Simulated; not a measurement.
# C₂H₄BrNO: a spread of methods and bases, part 2 of 2

Gaussian basis; the settings change from run to run.

## 7. B3LYP5/aug-cc-pVDZ

This run has atoms shaken by 0.08 Å, density fitting with cc-pVTZ-jkfit.

File in.yaml:

```yaml
crystal:
  periodic: [false, false, false]
  atoms:
    - {symbol: C, position_ang: [0.818391, 0.611607, 0.971624]}
    - {symbol: N, position_ang: [0.199451, -0.587095, 0.349603]}
    - {symbol: C, position_ang: [-0.577274, -0.391413, -0.660746]}
    - {symbol: O, position_ang: [-1.318989, -1.352292, -1.166015]}
    - {symbol: Br, position_ang: [-1.215546, 1.137031, -1.331146]}
    - {symbol: H, position_ang: [1.448669, 0.921508, 0.089806]}
    - {symbol: H, position_ang: [1.479542, 0.243200, 1.723323]}
    - {symbol: H, position_ang: [0.241328, 1.261076, 1.362103]}
    - {symbol: H, position_ang: [-1.026245, -2.189232, -0.818646]}
basis:
  gaussian: {orbitals: aug-cc-pVDZ, fitting: {mean_field: cc-pVTZ-jkfit}}
hamiltonian: {xc: {name: B3LYP5}}
```

Run with:

```bash
dft run in.yaml --threads 4 --pin off --events-out ev --progress --plain --max-ram 10444MiB
```

Log (excerpt; [...] marks lines left out):

```text
Functional definition: B3LYP5
  name "B3LYP5"
  cite "Stephens, Devlin, Chabalowski & Frisch, J. Phys. Chem. 98, 11623 (1994) doi:10.1021/j100096a001"
  cite "Becke, Phys. Rev. A 38, 3098 (1988) doi:10.1103/PhysRevA.38.3098"
  cite "Lee, Yang & Parr, Phys. Rev. B 37, 785 (1988) doi:10.1103/PhysRevB.37.785"
  cite "Vosko, Wilk & Nusair, Can. J. Phys. 58, 1200 (1980) doi:10.1139/p80-159"
[...]
643 factors; integrals over basis functions are off by at most 1.8e-1 eV
[...]
mean field -75714.98792439 eV, -2782.4744847591 hartree, gradient 2.9e-5 eV, S^2 0.000000; 0 other end points of the search recorded, 0 dependent functions left out
reference -75714.98822339 eV, -2782.4744957473 hartree; 33, 33 occupied and 131, 131 virtual orbitals, 643 factors
Total energy: -75714.98822339 eV, -2782.4744957473 hartree
```

It took 2.7 s on 4 threads of Arm Neoverse V2, shared host; peak memory 0.3 GiB.

## 8. wB97X-V/6-31G*

File in.yaml:

```yaml
crystal:
  periodic: [false, false, false]
  atoms:
    - {symbol: C, position_ang: [0.862529, 0.553591, 0.877572]}
    - {symbol: N, position_ang: [0.175879, -0.537011, 0.238969]}
    - {symbol: C, position_ang: [-0.642005, -0.369578, -0.680933]}
    - {symbol: O, position_ang: [-1.296850, -1.354076, -1.296276]}
    - {symbol: Br, position_ang: [-1.161728, 1.309281, -1.435786]}
    - {symbol: H, position_ang: [1.464150, 1.121936, 0.161189]}
    - {symbol: H, position_ang: [1.524048, 0.156272, 1.646563]}
    - {symbol: H, position_ang: [0.159363, 1.247684, 1.348723]}
    - {symbol: H, position_ang: [-0.996887, -2.174200, -0.877022]}
basis:
  gaussian: {orbitals: "6-31G*"}
hamiltonian: {xc: {name: wB97X-V}}
output: {forces: true}
```

Same command.

Log (excerpt; [...] marks lines left out):

```text
Functional definition: wB97X-V
  name "wB97X-V"
  cite "Mardirossian & Head-Gordon, Phys. Chem. Chem. Phys. 16, 9904 (2014) doi:10.1039/C3CP54374A"
  cite "Becke, J. Chem. Phys. 107, 8554 (1997) doi:10.1063/1.475007"
  cite "Vydrov & Van Voorhis, J. Chem. Phys. 133, 244103 (2010) doi:10.1063/1.3521275"
[...]
      + integral(e_c_pw_opposite_spin*poly(b97_u_opposite, cos0, cos1)) + vv10(b, c)
1012 factors; integrals over basis functions are off by at most 5.7e-4 eV
228 factors; integrals over basis functions are off by at most 4.2e-6 eV
[...]
mean field -75705.65227945 eV, -2782.1314061355 hartree, gradient 7.4e-5 eV, S^2 0.000000; 0 other end points of the search recorded, 0 dependent functions left out
[...]
reference -75705.65227814 eV, -2782.1314060874 hartree; 33, 33 occupied and 70, 70 virtual orbitals, 1012 factors
Total energy: -75705.65227814 eV, -2782.1314060874 hartree
Atom 0 at     0.862529     0.553591     0.877572 Å, force     0.114519     0.248994     0.100515 eV/Å
Atom 1 at     0.175879    -0.537011     0.238969 Å, force     0.213048    -0.472772     0.285153 eV/Å
Atom 2 at    -0.642005    -0.369578    -0.680933 Å, force    -0.125235     0.355505    -0.176593 eV/Å
Atom 3 at    -1.296850    -1.354076    -1.296276 Å, force    -0.352328    -0.102817    -0.377111 eV/Å
Atom 4 at    -1.161728     1.309281    -1.435786 Å, force    -0.049391     0.112033    -0.066647 eV/Å
Atom 5 at     1.464150     1.121936     0.161189 Å, force     0.081548     0.067498    -0.091992 eV/Å
Atom 6 at     1.524048     0.156272     1.646563 Å, force     0.097746    -0.059696     0.113768 eV/Å
Atom 7 at     0.159363     1.247684     1.348723 Å, force    -0.090863     0.084014     0.065197 eV/Å
Atom 8 at    -0.996887    -2.174200    -0.877022 Å, force     0.110955    -0.232758     0.147708 eV/Å
Dipole moment:     0.168279    -0.115017     0.197871 e Å
```

Run time: 5.5 s. Hardware: 4 threads of Arm Neoverse V2, shared host; peak memory 0.3 GiB.

Largest force 0.592 eV/Å, dipole 1.36 D.

## 9. PBE0-DH/cc-pVTZ-DK

This run has atoms shaken by 0.03 Å, finite nuclei.

File in.yaml:

```yaml
crystal:
  periodic: [false, false, false]
  atoms:
    - {symbol: C, position_ang: [0.915558, 0.530204, 0.896604]}
    - {symbol: N, position_ang: [0.136407, -0.545850, 0.256964]}
    - {symbol: C, position_ang: [-0.694213, -0.429148, -0.691799]}
    - {symbol: O, position_ang: [-1.277405, -1.333167, -1.373692]}
    - {symbol: Br, position_ang: [-1.142237, 1.318541, -1.463028]}
    - {symbol: H, position_ang: [1.445777, 1.116794, 0.177602]}
    - {symbol: H, position_ang: [1.476866, 0.122367, 1.617612]}
    - {symbol: H, position_ang: [0.176343, 1.209876, 1.409109]}
    - {symbol: H, position_ang: [-0.936918, -2.165030, -0.891278]}
basis:
  gaussian: {orbitals: cc-pVTZ-DK, nuclear_model: gaussian}
hamiltonian: {xc: {name: PBE0-DH}}
```

The command is unchanged.

Log (excerpt; [...] marks lines left out):

```text
Functional definition: PBE0-DH
  name "PBE0-DH"
  cite "Brémond & Adamo, J. Chem. Phys. 135, 024106 (2011) doi:10.1063/1.3604569"
  cite "Perdew, Burke & Ernzerhof, Phys. Rev. Lett. 77, 3865 (1996) doi:10.1103/PhysRevLett.77.3865"
[...]
1307 factors; integrals over basis functions are off by at most 7.1e-4 eV
[...]
mean field -76578.50894735 eV, -2814.2082970376 hartree, gradient 3.5e-6 eV, S^2 0.000000; 0 other end points of the search recorded, 0 dependent functions left out
13 core orbitals not correlated: weight in the atoms' cores, before any rotation towards them, 1.000 or more for the frozen orbitals, at most 0.000 for the correlated occupied ones
reference -76578.50896518 eV, -2814.2082976928 hartree; 20, 20 occupied and 186, 186 virtual orbitals, 1307 factors
second order -33.60953105 eV of doubles, -0.00000000 eV of singles
Total energy: -76582.71015657 eV, -2814.3626886284 hartree
Relativity: scalar
```

Run time: 6.5 s. Hardware: 4 threads of Arm Neoverse V2, shared host; peak memory 0.55 GiB.

## 10. wB97X/aug-cc-pVDZ

This run has a grid of angular degree 23.

File in.yaml:

```yaml
crystal:
  periodic: [false, false, false]
  atoms:
    - {symbol: C, position_ang: [0.862529, 0.553591, 0.877572]}
    - {symbol: N, position_ang: [0.175879, -0.537011, 0.238969]}
    - {symbol: C, position_ang: [-0.642005, -0.369578, -0.680933]}
    - {symbol: O, position_ang: [-1.296850, -1.354076, -1.296276]}
    - {symbol: Br, position_ang: [-1.161728, 1.309281, -1.435786]}
    - {symbol: H, position_ang: [1.464150, 1.121936, 0.161189]}
    - {symbol: H, position_ang: [1.524048, 0.156272, 1.646563]}
    - {symbol: H, position_ang: [0.159363, 1.247684, 1.348723]}
    - {symbol: H, position_ang: [-0.996887, -2.174200, -0.877022]}
basis:
  gaussian: {orbitals: aug-cc-pVDZ, final_grid: {core_spheres: 8, valence_spheres: 7, degree: 23}}
hamiltonian: {xc: {name: wB97X}}
output: {forces: true}
```

Launched as before.

Log (excerpt; [...] marks lines left out):

```text
Functional definition: wB97X
  name "wB97X"
  cite "Chai & Head-Gordon, J. Chem. Phys. 128, 084106 (2008) doi:10.1063/1.2834918"
  cite "Becke, J. Chem. Phys. 107, 8554 (1997) doi:10.1063/1.475007"
[...]
  # The coefficients of nought are those of the uniform gas.
[...]
      + exact_x_lr(omega)
[...]
      + integral(e_c_pw_opposite_spin*poly(b97_u_opposite, 1, cos1, cos2, cos3, cos4))
1654 factors; integrals over basis functions are off by at most 6.3e-4 eV
600 factors; integrals over basis functions are off by at most 1.2e-5 eV
[...]
mean field -75721.60808615 eV, -2782.7177712167 hartree, gradient 5.1e-5 eV, S^2 0.000000; 0 other end points of the search recorded, 0 dependent functions left out
[...]
reference -75721.60803156 eV, -2782.7177692103 hartree; 33, 33 occupied and 131, 131 virtual orbitals, 1654 factors
Total energy: -75721.60803156 eV, -2782.7177692103 hartree
Atom 0 at     0.862529     0.553591     0.877572 Å, force     0.070524     0.125913     0.065816 eV/Å
Atom 1 at     0.175879    -0.537011     0.238969 Å, force     0.208377    -0.358189     0.267417 eV/Å
Atom 2 at    -0.642005    -0.369578    -0.680933 Å, force    -0.162018     0.475181    -0.230149 eV/Å
Atom 3 at    -1.296850    -1.354076    -1.296276 Å, force    -0.181037    -0.373135    -0.159097 eV/Å
Atom 4 at    -1.161728     1.309281    -1.435786 Å, force     0.018093     0.005292     0.019552 eV/Å
Atom 5 at     1.464150     1.121936     0.161189 Å, force     0.100451     0.093429    -0.148132 eV/Å
Atom 6 at     1.524048     0.156272     1.646563 Å, force     0.117911    -0.077315     0.137707 eV/Å
Atom 7 at     0.159363     1.247684     1.348723 Å, force    -0.145340     0.117165     0.075465 eV/Å
Atom 8 at    -0.996887    -2.174200    -0.877022 Å, force    -0.026960    -0.008341    -0.028577 eV/Å
Dipole moment:     0.148616    -0.076868     0.172071 e Å
```

Wall time 4.9 s (4 threads of Arm Neoverse V2, shared host); peak memory 0.6 GiB.

Largest force 0.552 eV/Å, dipole 1.15 D.

## 11. All runs side by side

| level | charge | multiplicity | geometry | functions | energy (eV) | time |
| --- | --- | --- | --- | --- | --- | --- |
| revPBE0/def2-TZVPD | 0 | 1 | relaxed | 244 | -75717.569 | 6 s |
| wB97X/6-31G* | 0 | 1 | shaken | 103 | -75709.892 | 3.5 s |
| r2SCANh/aug-cc-pVTZ | 0 | 1 | relaxed | 335 | -75721.608 | 9 s |
| BHLYP/STO-3G | 0 | 1 | relaxed, point charge | 42 | -74882.175 | 0.4 s |
| revPBE0/cc-pVDZ | 0 | 1 | relaxed | 103 | -75714.882 | 2.2 s |
| B3LYP5/aug-cc-pVDZ | 0 | 1 | shaken | 164 | -75714.988 | 2.7 s |
| wB97X-V/6-31G* | 0 | 1 | relaxed | 103 | -75705.652 | 5.5 s |
| PBE0-DH/cc-pVTZ-DK | 0 | 1 | shaken | 219 | -76582.710 | 6.5 s |
| wB97X/aug-cc-pVDZ | 0 | 1 | relaxed | 164 | -75721.608 | 4.9 s |

## 12. Outcome

What follows sums up all 2 parts.

```
                                         quantity                     value
                                             runs                         9
                                         quickest       BHLYP/STO-3G, 0.4 s
                                          slowest  r2SCANh/aug-cc-pVTZ, 9 s
spread of total energies, same state and geometry                   16.0 eV
                  dipole, same state and geometry            1.15 to 1.36 D
```

r2SCANh/aug-cc-pVTZ took 23 times as long as BHLYP/STO-3G. The jobs differ in tasks and options as well as level. At the PBE0-D4/def2-TZVP geometry and in the same state, the sound runs without point charges leave forces up to 0.74 eV/Å (revPBE0/cc-pVDZ), against 8.8 eV/Å where the atoms were moved. At that geometry and state the dipole changes by 18 % between the lowest and highest value.
